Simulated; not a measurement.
# Ir3Rh: from a guess to a relaxed structure

Aim: relax a trial structure of Ir3Rh and see where it ends.

Computed with an electronic-structure code (DFT PBE, scalar-relativistic, plane waves, PAW, unless a step's input says otherwise).

## Step 1: The structure to begin with

It takes space group P-6m2 (No. 187, hexagonal). Conventional cell: a = 2.722 Å, b = 2.722 Å, c = 8.759 Å, α = 90.00°, β = 90.00°, γ = 120.00°. Ir (site symmetry 3m) is surrounded by 9 Ir at 2.70 to 2.72 Å and 3 Rh at 2.70 Å. Around Ir (site symmetry -6m2) lie 12 Ir at 2.70 to 2.72 Å. Rh (site symmetry -6m2) has 6 Ir at 2.70 Å and 6 Rh at 2.72 Å as nearest neighbours.

Coordinates:

```
Ir Rh
1.0
     2.72216    0.00000    0.00000
    -1.36108    2.35746    0.00000
     0.00000    0.00000    8.75932
Ir Rh
3 1
Direct
  0.33333 0.66667 0.75000
  0.33333 0.66667 0.25000
  0.66667 0.33333 0.50000
  0.66667 0.33333 0.00000
```

The start is an ordering of an alloy on its end members' structure types: elements ordered on the sites of the Ag type, Rh/Ir on Ag (P-6m2, No. 187).

## Step 2: A first look at the guess

File input.yaml:

```yaml
crystal:
  lattice:
    - [2.72215992, 0.0, 0.0]
    - [-1.36107996, 2.35745964, 0.0]
    - [0.0, 0.0, 8.75931862]
  atoms:
    - { symbol: Ir, position: [0.33333333, 0.66666667, 0.75] }
    - { symbol: Ir, position: [0.33333333, 0.66666667, 0.25] }
    - { symbol: Ir, position: [0.66666667, 0.33333333, 0.5] }
    - { symbol: Rh, position: [0.66666667, 0.33333333, 0.0] }
basis:
  ecutwfc: 420
kpoints:
  mp_grid: { grid: [6, 6, 2] }
hamiltonian:
  xc: pbe
scf:
  occupations: { method: gaussian, width: 0.1 }
  lower_state_search: "off"
output:
  forces: true
  stress: true
  eigenvalues: true
```

On the command line:

```
$ dft run input.yaml --threads 1 --pin off --max-ram 2560MiB --backend cpu --events-out ev --progress --plain --runs-dir out
```

What it wrote, shortened:

```text
Warning: RAYON_NUM_THREADS=1 ignored (pool sized by the plan → 1); use --threads N
[...]
Pseudopotentials: kind: paw
Pseudopotential: Ir, paw, valence charge 17, recommended cutoff 420 eV (normal), Ir.paw
Pseudopotential: Rh, paw, valence charge 17, recommended cutoff 420 eV (normal), Rh.paw
Functional definition: PBE
[...]
Crystal: 4 atoms, lattice volume = 56.212 Å³
Basis set: ecut = 420 eV, 1091 PW (Γ), exchange–correlation on 40×40×120 points (8 copies of the dense FFT grid, shifted against one another)
Bands: 41, of which v1, the nominal top of the filled ones, is band 34 counted from 1 (33 counted from 0)
Symmetry: 12 space group operations
Space group: P-6m2 (ITA 187), of the structure as read, at distance tolerance 3.8e-5 Å
[...]
SCF converged after 7 iterations
Free energy (F): -42208.530508 eV
[...]
E sigma→0 (E₀):  -42208.518059 eV
Entropy (-TS):   -0.024897 eV (-6.224 meV/atom)
Fermi energy:    24.886578 eV
[...]
--- Forces (eV/Å), atoms counted from 1 ---
  atom   1  Ir     0.00000000     0.00000000     0.03075273
  atom   2  Ir     0.00000000     0.00000000    -0.03075273
  atom   3  Ir    -0.00000000    -0.00000000     0.00000000
  atom   4  Rh    -0.00000000    -0.00000000     0.00000000
[...]
--- Stress (GPa, compression-positive) ---
       10.228337      -0.000000       0.000000
        0.000000      10.228337       0.000000
        0.000000       0.000000       7.909484
  P = ⅓ Tr σ = 9.4554 GPa (94.554 kbar)
--- Band table (eV; the first three rows and the last of 14) ---
[...]
```

Run time: 2.2 s. Hardware: 1 thread of Arm Neoverse V2, shared host; peak memory 0.3 GiB.

The probe gives pressure 9.5 GPa, largest force 0.03 eV/Å, gap on this mesh none (metal). A guess like this is first relaxed loosely on the coarse mesh.

## Step 3: A loose first relaxation

Changes to input.yaml since step 2:

```diff
@@ -23 +23,6 @@
   eigenvalues: true
+relax:
+  adjacent_minimum: "off"
+  f_tol: 0.04
+  max_steps: 70
+  cell: { stress_tol: 0.4 }
```

On the command line:

```
$ dft run input.yaml --threads 1 --pin off --max-ram 2560MiB --backend cpu --events-out ev --progress --plain --runs-dir out
```

What it wrote:

```text
Warning: RAYON_NUM_THREADS=1 ignored (pool sized by the plan → 1); use --threads N
Engine: dft, aarch64-unknown-linux-gnu
[... 4 set-up lines as earlier in the session ...]
  parameter kappa = 0.804
  parameter beta = 0.06672455060314922
  exchange = pbe_x(kappa = kappa, mu = beta*pi^2/3)
  correlation = pbe_c(beta = beta)
Crystal: 4 atoms, lattice volume = 56.212 Å³
Basis set: ecut = 420 eV, 1091 PW (Γ), exchange–correlation on 40×40×120 points (8 copies of the dense FFT grid, shifted against one another)
Bands: 41, of which v1, the nominal top of the filled ones, is band 34 counted from 1 (33 counted from 0)
[... 2 set-up lines as earlier in the session ...]
k-points: 14 of 72 (time reversal used)
Non-local potential: Ir, projectors of the file, l = 0: 3, l = 1: 2, l = 2: 2, l = 3: 1
Non-local potential: Rh, projectors of the file, l = 0: 3, l = 1: 2, l = 2: 2, l = 3: 1
PAW form: soft (Blöchl's): semilocal exchange-correlation on the pseudo side does not see the compensation charge
PAW one-centre angular grid: Ir, 590 points (default); XC on 64 Gauss nodes
PAW one-centre angular grid: Rh, 590 points (default); XC on 64 Gauss nodes
Initial density: superposition of atomic densities (neutral atoms: chi_scale 0, normalization atom), corrected by the library's trained network
Initial wavefunctions: pseudopotential atomic-orbital guess
Functional: x = pbe(κ = 0.804, μ = 0.2195149727645171), c = pbe(β = 0.06672455060314922)
SCF iter   1: F=—  HF=-42208.526964 eV  |F-HF|=—  |Δ(HF+E_count)|=         —  Δρ=1.29e-2  dr2=8.43e-2  ethr=1.77e-3  ⟨swp⟩=6.1  Hψ=1929  notcnv=0  defer=2
preconditioner: auto → Kerker (q_TF=auto, 2.816 Å⁻¹)  [metal: Δε(μ)=0.068 eV  Ē_g=7.038 eV  σ=0.100 eV  W_gap=0.36  n_scr=24 (ndim 8)  ℏωp=29.7 eV  f_vac=0.000  D(μ)=4.48/eV (n_scr^D=52)]
SCF iter   2: F=—  HF=-42208.529868 eV  |F-HF|=—  |Δ(HF+E_count)|=   2.90e-3  Δρ=7.11e-3  dr2=3.06e-2  ethr=1.24e-4  ⟨swp⟩=1.0  Hψ=686  notcnv=0  defer=2
SCF iter   3: F=—  HF=-42208.530531 eV  |F-HF|=—  |Δ(HF+E_count)|=   6.63e-4  Δρ=7.92e-4  dr2=9.62e-4  ethr=4.50e-5  ⟨swp⟩=1.0  Hψ=560  notcnv=0  defer=2
SCF iter   4: F=—  HF=-42208.530528 eV  |F-HF|=—  |Δ(HF+E_count)|=   2.83e-6  Δρ=1.68e-4  dr2=4.43e-5  ethr=1.42e-6  ⟨swp⟩=1.3  Hψ=581  notcnv=0  defer=2
SCF iter   5: F=—  HF=-42208.530508 eV  |F-HF|=—  |Δ(HF+E_count)|=   1.94e-5  Δρ=6.46e-5  dr2=1.45e-5  ethr=6.51e-8  ⟨swp⟩=2.1  Hψ=725  notcnv=0  defer=2
SCF iter   6: F=—  HF=-42208.530508 eV  |F-HF|=—  |Δ(HF+E_count)|=   6.22e-7  Δρ=1.74e-5  dr2=3.68e-7  ethr=2.13e-8  ⟨swp⟩=1.0  Hψ=560  notcnv=0  defer=2
SCF iter   7: F=-42208.530508 eV  HF=-42208.530508 eV  |F-HF|=1.62e-8  |Δ(HF+E_count)|=   6.80e-9  Δρ=4.29e-6  dr2=2.09e-8  ethr=1.47e-10  ⟨swp⟩=6.9  Hψ=2008  notcnv=0
SCF 1 converged in 7 iterations: F = -42208.530508 eV  dr2 = 2.09e-8
relax step   1: F+E_penalty+E_count = -42208.53050785 eV  Δ(F+E_penalty+E_count) = +0.000e0 eV  max|allowed force component| = 3.075e-2 eV/Å  Δτ_max = 0.0000 Å  P = +9.455 GPa  Ω = 56.212 Å³  (7 SCF iters, dr2 threshold 1.00e-7 eV, accepted)
Crystal: 4 atoms, lattice volume = 60.410 Å³
Basis set: ecut = 420 eV, 1181 PW (Γ), exchange–correlation on 40×40×120 points (8 copies of the dense FFT grid, shifted against one another)
Initial density: handed on by an earlier stage of this run
Initial wavefunctions: those handed on with the density
iter 1 solved again at ethr=5.38e-4 eV; its pass at ethr=3.10e-3 eV (dr2=3.66e-1 eV) is discarded
SCF iter   1: F=—  HF=-42208.479148 eV  |F-HF|=—  |Δ(HF+E_count)|=         —  Δρ=1.27e-2  dr2=3.67e-1  ethr=5.38e-4  ⟨swp⟩=1.1  Hψ=2411  notcnv=0
preconditioner: auto → Kerker (q_TF=auto, 2.783 Å⁻¹)  [metal: Δε(μ)=0.008 eV  Ē_g=6.417 eV  σ=0.100 eV  W_gap=0.05  n_scr=24 (ndim 8)  ℏωp=28.7 eV  f_vac=0.000  D(μ)=6.18/eV (n_scr^D=66)]
SCF iter   2: F=—  HF=-42208.468351 eV  |F-HF|=—  |Δ(HF+E_count)|=   1.08e-2  Δρ=5.78e-3  dr2=9.52e-2  ethr=5.38e-4  ⟨swp⟩=1.0  Hψ=574  notcnv=0
SCF iter   3: F=—  HF=-42208.464970 eV  |F-HF|=—  |Δ(HF+E_count)|=   3.38e-3  Δρ=9.56e-4  dr2=3.74e-3  ethr=1.40e-4  ⟨swp⟩=1.0  Hψ=574  notcnv=0
SCF iter   4: F=—  HF=-42208.464759 eV  |F-HF|=—  |Δ(HF+E_count)|=   2.11e-4  Δρ=2.15e-4  dr2=2.48e-4  ethr=5.50e-6  ⟨swp⟩=1.1  Hψ=575  notcnv=0
SCF iter   5: F=—  HF=-42208.464688 eV  |F-HF|=—  |Δ(HF+E_count)|=   7.18e-5  Δρ=7.91e-5  dr2=1.50e-5  ethr=3.65e-7  ⟨swp⟩=1.2  Hψ=578  notcnv=0
SCF iter   6: F=—  HF=-42208.464687 eV  |F-HF|=—  |Δ(HF+E_count)|=   3.57e-7  Δρ=2.48e-5  dr2=4.13e-7  ethr=5.88e-10  ⟨swp⟩=3.9  Hψ=2202  notcnv=0
SCF iter   7: F=-42208.464687 eV  HF=-42208.464687 eV  |F-HF|=5.47e-9  |Δ(HF+E_count)|=   4.39e-9  Δρ=6.30e-6  dr2=1.36e-8  ethr=5.88e-10  ⟨swp⟩=3.2  Hψ=1549  notcnv=0
SCF 2 converged in 7 iterations: F = -42208.464687 eV  dr2 = 1.36e-8
relax step   2: F+E_penalty+E_count = -42208.46468724 eV  Δ(F+E_penalty+E_count) = +6.582e-2 eV  max|allowed force component| = 1.500e-1 eV/Å  Δτ_max = 0.0033 Å  P = -12.686 GPa  Ω = 60.410 Å³  energy of the carried Pulay correction = -2.426e-3 eV  (7 SCF iters, dr2 threshold 4.00e-7 eV, rejected (line search))
Crystal: 4 atoms, lattice volume = 57.948 Å³
Basis set: ecut = 420 eV, 1151 PW (Γ), exchange–correlation on 40×40×120 points (8 copies of the dense FFT grid, shifted against one another)
iter 1 solved again at ethr=1.61e-4 eV; its pass at ethr=3.10e-3 eV (dr2=1.09e-1 eV) is discarded
SCF iter   1: F=—  HF=-42208.580338 eV  |F-HF|=—  |Δ(HF+E_count)|=         —  Δρ=7.17e-3  dr2=1.10e-1  ethr=1.61e-4  ⟨swp⟩=1.1  Hψ=2412  notcnv=0
preconditioner: auto → Kerker (q_TF=auto, 2.802 Å⁻¹)  [metal: Δε(μ)=0.075 eV  Ē_g=6.768 eV  σ=0.100 eV  W_gap=0.40  n_scr=24 (ndim 8)  ℏωp=29.3 eV  f_vac=0.000  D(μ)=5.38/eV (n_scr^D=64)]
SCF iter   2: F=—  HF=-42208.576959 eV  |F-HF|=—  |Δ(HF+E_count)|=   3.38e-3  Δρ=3.34e-3  dr2=2.96e-2  ethr=1.61e-4  ⟨swp⟩=1.0  Hψ=574  notcnv=0
SCF iter   3: F=—  HF=-42208.575840 eV  |F-HF|=—  |Δ(HF+E_count)|=   1.12e-3  Δρ=5.48e-4  dr2=1.30e-3  ethr=4.35e-5  ⟨swp⟩=1.0  Hψ=574  notcnv=0
SCF iter   4: F=—  HF=-42208.575770 eV  |F-HF|=—  |Δ(HF+E_count)|=   6.96e-5  Δρ=1.26e-4  dr2=6.64e-5  ethr=1.91e-6  ⟨swp⟩=1.1  Hψ=575  notcnv=0
SCF iter   5: F=—  HF=-42208.575723 eV  |F-HF|=—  |Δ(HF+E_count)|=   4.70e-5  Δρ=4.21e-5  dr2=4.87e-6  ethr=9.77e-8  ⟨swp⟩=1.4  Hψ=580  notcnv=0
SCF iter   6: F=—  HF=-42208.575740 eV  |F-HF|=—  |Δ(HF+E_count)|=   1.70e-5  Δρ=1.18e-5  dr2=8.71e-8  ethr=7.17e-9  ⟨swp⟩=1.4  Hψ=579  notcnv=0
SCF iter   7: F=—  HF=-42208.575740 eV  |F-HF|=—  |Δ(HF+E_count)|=   9.09e-9  Δρ=3.77e-6  dr2=5.72e-9  ethr=1.28e-10  ⟨swp⟩=2.0  Hψ=760  notcnv=0
SCF iter   8: F=-42208.575740 eV  HF=-42208.575740 eV  |F-HF|=4.73e-10  |Δ(HF+E_count)|=  2.84e-10  Δρ=1.69e-6  dr2=7.59e-10  ethr=3.76e-12  ⟨swp⟩=4.1  Hψ=1808  notcnv=0
SCF 3 converged in 8 iterations: F = -42208.575740 eV  dr2 = 7.59e-10
relax step   3: F+E_penalty+E_count = -42208.57574044 eV  Δ(F+E_penalty+E_count) = -4.523e-2 eV  max|allowed force component| = 2.144e-2 eV/Å  Δτ_max = 0.0003 Å  P = -0.904 GPa  Ω = 57.948 Å³  energy of the carried Pulay correction = -1.021e-3 eV  (8 SCF iters, accepted)
Crystal: 4 atoms, lattice volume = 57.775 Å³
Basis set: ecut = 420 eV, 1127 PW (Γ), exchange–correlation on 40×40×120 points (8 copies of the dense FFT grid, shifted against one another)
iter 1 solved again at ethr=7.07e-7 eV; its pass at ethr=3.10e-3 eV (dr2=4.81e-4 eV) is discarded
SCF iter   1: F=—  HF=-42208.576398 eV  |F-HF|=—  |Δ(HF+E_count)|=         —  Δρ=4.69e-4  dr2=4.73e-4  ethr=7.07e-7  ⟨swp⟩=2.5  Hψ=2337  notcnv=0
preconditioner: auto → Kerker (q_TF=auto, 2.803 Å⁻¹)  [metal: Δε(μ)=0.079 eV  Ē_g=6.792 eV  σ=0.100 eV  W_gap=0.42  n_scr=24 (ndim 8)  ℏωp=29.3 eV  f_vac=0.000  D(μ)=5.50/eV (n_scr^D=64)]
SCF iter   2: F=—  HF=-42208.576382 eV  |F-HF|=—  |Δ(HF+E_count)|=   1.57e-5  Δρ=2.18e-4  dr2=1.31e-4  ethr=6.96e-7  ⟨swp⟩=1.0  Hψ=574  notcnv=0
SCF iter   3: F=—  HF=-42208.576338 eV  |F-HF|=—  |Δ(HF+E_count)|=   4.42e-5  Δρ=3.78e-5  dr2=6.50e-6  ethr=1.92e-7  ⟨swp⟩=1.0  Hψ=574  notcnv=0
iter 4 did not close the SCF: its close was put off for the readings that it lacked (scf_convergence_deferred on its scf_iter line)
SCF iter   4: F=-42208.576338 eV  HF=-42208.576338 eV  |F-HF|=2.31e-7  |Δ(HF+E_count)|=   3.98e-7  Δρ=8.54e-6  dr2=2.56e-7  ethr=9.56e-9  ⟨swp⟩=1.0  Hψ=574  notcnv=0
iter 5 did not close the SCF: its close was put off for the readings that it lacked (scf_convergence_deferred on its scf_iter line)
SCF iter   5: F=-42208.576338 eV  HF=-42208.576338 eV  |F-HF|=1.83e-8  |Δ(HF+E_count)|=   2.57e-8  Δρ=2.96e-6  dr2=2.03e-8  ethr=3.76e-10  ⟨swp⟩=1.4  Hψ=589  notcnv=0
SCF iter   6: F=-42208.576338 eV  HF=-42208.576338 eV  |F-HF|=8.66e-10  |Δ(HF+E_count)|=   1.09e-9  Δρ=1.21e-6  dr2=1.12e-9  ethr=2.98e-11  ⟨swp⟩=2.0  Hψ=1465  notcnv=0
SCF 4 converged in 6 iterations: F = -42208.576338 eV  dr2 = 1.12e-9
relax step   4: F+E_penalty+E_count = -42208.57633790 eV  Δ(F+E_penalty+E_count) = -5.975e-4 eV  max|allowed force component| = 3.556e-3 eV/Å  Δτ_max = 0.0007 Å  P = +0.051 GPa  Ω = 57.775 Å³  energy of the carried Pulay correction = -9.199e-4 eV  (6 SCF iters, dr2 threshold 4.00e-7 eV, accepted)
Initial wavefunctions: pseudopotential atomic-orbital guess (no wavefunctions were taken with the density)
iter 1 solved again at ethr=4.42e-8 eV; its pass at ethr=3.10e-3 eV (dr2=3.00e-5 eV) is discarded
SCF iter   1: F=—  HF=-42208.577091 eV  |F-HF|=—  |Δ(HF+E_count)|=         —  Δρ=3.07e-4  dr2=1.75e-6  ethr=4.42e-8  ⟨swp⟩=3.1  Hψ=3314  notcnv=0
preconditioner: auto → Kerker (q_TF=auto, 2.803 Å⁻¹)  [metal: Δε(μ)=0.079 eV  Ē_g=6.792 eV  σ=0.100 eV  W_gap=0.42  n_scr=24 (ndim 8)  ℏωp=29.3 eV  f_vac=0.000  D(μ)=5.52/eV (n_scr^D=64)]
SCF iter   2: F=—  HF=-42208.577129 eV  |F-HF|=—  |Δ(HF+E_count)|=   3.84e-5  Δρ=1.57e-4  dr2=4.54e-7  ethr=2.57e-9  ⟨swp⟩=1.3  Hψ=579  notcnv=0
iter 3 did not close the SCF: its close was put off for the readings that it lacked (scf_convergence_deferred on its scf_iter line)
SCF iter   3: F=-42208.577156 eV  HF=-42208.577156 eV  |F-HF|=2.61e-9  |Δ(HF+E_count)|=   2.65e-5  Δρ=2.44e-6  dr2=6.18e-10  ethr=6.67e-10  ⟨swp⟩=2.9  Hψ=1016  notcnv=0
iter 4 did not close the SCF: its close was put off for the readings that it lacked (scf_convergence_deferred on its scf_iter line)
SCF iter   4: F=-42208.577156 eV  HF=-42208.577156 eV  |F-HF|=3.64e-11  |Δ(HF+E_count)|=   2.56e-9  Δρ=4.78e-7  dr2=9.89e-11  ethr=1.00e-12  ⟨swp⟩=2.1  Hψ=888  notcnv=0
iter 5 did not close the SCF: its close was put off for the readings that it lacked (scf_convergence_deferred on its scf_iter line)
SCF iter   5: F=-42208.577156 eV  HF=-42208.577156 eV  |F-HF|=2.18e-11  |Δ(HF+E_count)|=    0.00e0  Δρ=1.35e-7  dr2=2.73e-11  ethr=1.00e-12  ⟨swp⟩=1.0  Hψ=574  notcnv=0
iter 6 did not close the SCF: its close was put off for the readings that it lacked (scf_convergence_deferred on its scf_iter line)
SCF iter   6: F=-42208.577156 eV  HF=-42208.577156 eV  |F-HF|=4.37e-11  |Δ(HF+E_count)|=  2.18e-11  Δρ=2.85e-8  dr2=2.23e-12  ethr=1.00e-12  ⟨swp⟩=1.0  Hψ=574  notcnv=0
SCF iter   7: F=-42208.577156 eV  HF=-42208.577156 eV  |F-HF|=7.28e-12  |Δ(HF+E_count)|=  2.91e-11  Δρ=8.25e-9  dr2=1.12e-13  ethr=1.00e-12  ⟨swp⟩=1.0  Hψ=1204  notcnv=0
SCF 5 converged in 7 iterations: F = -42208.577156 eV  dr2 = 1.12e-13
relax step   5: F+E_penalty+E_count = -42208.57715589 eV  Δ(F+E_penalty+E_count) = -8.180e-4 eV  max|allowed force component| = 3.489e-3 eV/Å  Δτ_max = 0.0000 Å  P = +0.028 GPa  Ω = 57.775 Å³  stress off target by 8.12e-2 GPa  SCF on the basis re-selected at this cell (its energy is not comparable with the rows above)  (7 SCF iters)
basis re-selected at this cell: Δ(F+E_penalty+E_count) = -8.180e-4 eV, ΔP = -0.023 GPa vs the last step (what re-selecting the basis moved, of the pressure what is left beyond the Pulay correction that the steps carried, after the strain that the cell walked since its last selection, with what the two solves' SCF thresholds leave and, on support functions, any second-order correction that the steps lacked; it is no measure of the basis error at this ecutwfc). This SCF's stress stands 8.12e-2 GPa from its target on what of the cell is left free (relax.cell.stress_tol is 4.00e-1 GPa) and its largest allowed force component is 3.49e-3 eV/Å (relax.f_tol is 4.00e-2 eV/Å): within both
SCF converged after 7 iterations
Free energy (F): -42208.577156 eV
Harris-Foulkes:  -42208.577156 eV  (|F-HF|=7.28e-12)
Internal energy: -42208.549563 eV  (E = F + TS)
E sigma→0 (E₀):  -42208.563359 eV
Entropy (-TS):   -0.027593 eV (-6.898 meV/atom)
Fermi energy:    24.052211 eV
--- Per-component energies (eV) ---
  E_band       = -381.796525
  E_kinetic    = 2439.617398
  E_local      = -4887.746856  (includes V_loc(G=0)·N_el)
  E_nonlocal   = 572.017432
  E_hartree    = 1819.131342
  E_xc         = -1024.981597
  E_vxc        = -1177.763442  (∫ρ·V_xc dr)
  E_paw        = -31256.771181  (= ΣΔE_a)
  E_vpaw       = -966.184783  (= ΣTr[D̂ρ^β])
  E_aug_tail   = 0.001046  (compensation charges beyond the density's cutoff)
  E_ewald      = -9869.817147
  E_smearing   = -0.027593  (= −TS)
  E_closure    = 0.000000  (closes the sum)
  Σ components = -42208.577156   (vs F -42208.577156, Δ=0.00e0)
--- Forces (eV/Å), atoms counted from 1 ---
  atom   1  Ir     0.00000000     0.00000000    -0.00348930
  atom   2  Ir     0.00000000     0.00000000     0.00348930
  atom   3  Ir     0.00000000    -0.00000000    -0.00000000
  atom   4  Rh    -0.00000000    -0.00000000    -0.00000000
  max |Σ_I F_I| component: 1.85e-17 eV/Å
--- Stress (GPa, compression-positive) ---
        0.001710      -0.000000      -0.000000
       -0.000000       0.001710      -0.000000
       -0.000000      -0.000000       0.081181
  P = ⅓ Tr σ = 0.0282 GPa (0.282 kbar)
--- Band table (eV; the first three rows and the last of 14) ---
  k-point 0: bands = ["-68.7260", "-68.5472", "-68.5441", "-54.7379", "-25.8705", "-25.4845", "-25.3141", "-25.3141", "-25.2982", "-25.1286", "-25.1286", "-25.1196", "-25.1196", "-22.6906", "-22.3421", "-22.3421", "13.7138", "15.7061", "16.1407", "17.6526", "20.2090", "20.2555", "20.4149", "20.4149", "20.5000", "20.5000", "20.8612", "20.8658", "20.8658", "21.4490", "21.4490", "21.9207", "21.9207", "23.6455", "23.6455", "23.8741", "23.8741", "23.9732", "24.4546", "24.4546", "31.6740"]
  k-point 1: bands = ["-68.7260", "-68.5472", "-68.5441", "-54.7379", "-25.8648", "-25.5042", "-25.3141", "-25.3141", "-25.2838", "-25.1291", "-25.1291", "-25.1191", "-25.1191", "-22.6909", "-22.3420", "-22.3420", "13.9771", "15.0052", "16.3697", "17.6862", "20.2905", "20.3431", "20.3431", "20.5439", "20.5439", "20.6496", "20.9204", "20.9204", "21.2775", "21.2775", "21.9708", "22.1082", "22.6184", "22.6184", "22.6600", "22.6600", "24.3019", "24.3019", "24.4685", "24.4685", "34.5611"]
  k-point 2: bands = ["-68.7164", "-68.5383", "-68.5358", "-54.7242", "-25.8283", "-25.5351", "-25.3800", "-25.3496", "-25.3387", "-25.2502", "-25.2253", "-25.1606", "-25.1480", "-22.6787", "-22.4518", "-22.3687", "14.6992", "16.5869", "17.0064", "18.1783", "19.3832", "19.5393", "19.7502", "20.5049", "20.6383", "20.6518", "21.0836", "21.1017", "21.1153", "21.4500", "21.6019", "21.7215", "22.0151", "22.1334", "23.6084", "23.7654", "24.0994", "24.3387", "24.7295", "28.1083", "31.5320"]
  k-point 13: bands = ["-68.6826", "-68.5069", "-68.5069", "-54.6759", "-25.7453", "-25.7096", "-25.7003", "-25.4999", "-25.4918", "-25.4558", "-25.4121", "-25.3731", "-25.3280", "-22.6470", "-22.6439", "-22.6380", "18.0292", "18.2871", "18.4982", "18.5422", "18.6343", "18.9531", "19.3692", "19.7941", "20.2560", "20.4086", "20.4799", "20.7034", "21.8768", "22.1349", "23.3357", "23.4308", "24.1713", "24.4210", "24.4276", "24.4324", "29.2557", "29.2727", "29.3495", "30.6778", "31.4845"]
--- Relaxed structure (4 steps of the walk, 3 accepted, 1 SCFs on fresh bases) ---
  F+E_penalty+E_count = -42208.57715589 eV   max|allowed force component| = 3.489e-3 eV/Å   (the final SCF, on the basis selected at the relaxed cell)
  cell:  # Å, volume = 57.7751 Å³
    - [2.753555600670637, 3.485621004379738e-18, 1.8248063434101958e-34]
    - [-1.3767778003353186, 2.384649100913691, 6.679254786751218e-35]
    - [5.871829967613943e-34, 5.871829967613943e-34, 8.798772945272358]
  atoms:
    - { symbol: Ir, position: [0.33333333333333326, 0.6666666666666665, 0.7498873199990318] }
    - { symbol: Ir, position: [0.33333333333333326, 0.6666666666666665, 0.2501126800009682] }
    - { symbol: Ir, position: [0.6666666666666665, 0.3333333333333333, 0.49999999999999994] }
    - { symbol: Rh, position: [0.6666666666666665, 0.3333333333333333, -2.6727647100921956e-51] }
```

It took 14 s on 1 thread of Arm Neoverse V2, shared host; peak memory 0.32 GiB.

Step by step:

```csv
step,energy from step 1 (eV/cell),largest force component (eV/Å),pressure (GPa),volume (Å³)
1,0.0000,0.0308,9.46,56.21
2,0.0658,0.1500,-12.69,60.41
3,-0.0452,0.0214,-0.90,57.95
4,-0.0458,0.0036,0.05,57.78
5,-0.0466,0.0035,0.03,57.78
```

Step 1 is the start. Step 5 repeats the geometry before it on a plane-wave basis chosen anew for that cell, so its energy need not be comparable with the rows above. Step 2 was tried and not accepted.

|  | before | after | change |
| --- | --- | --- | --- |
| a (Å) | 2.722 | 2.754 | +1.2 % |
| b (Å) | 2.722 | 2.754 | +1.2 % |
| c (Å) | 8.759 | 8.799 | +0.5 % |
| volume (Å³/atom) | 14.05 | 14.44 | +2.8 % |
| shortest distance (Å) | 2.695 | 2.713 | +0.7 % |
| space group (0.01 Å) | P-6m2 | P-6m2 | same |

The run keeps the 12 symmetry operations of the start, so it could not have lowered the symmetry.

(Continued in part 2 of 3.)
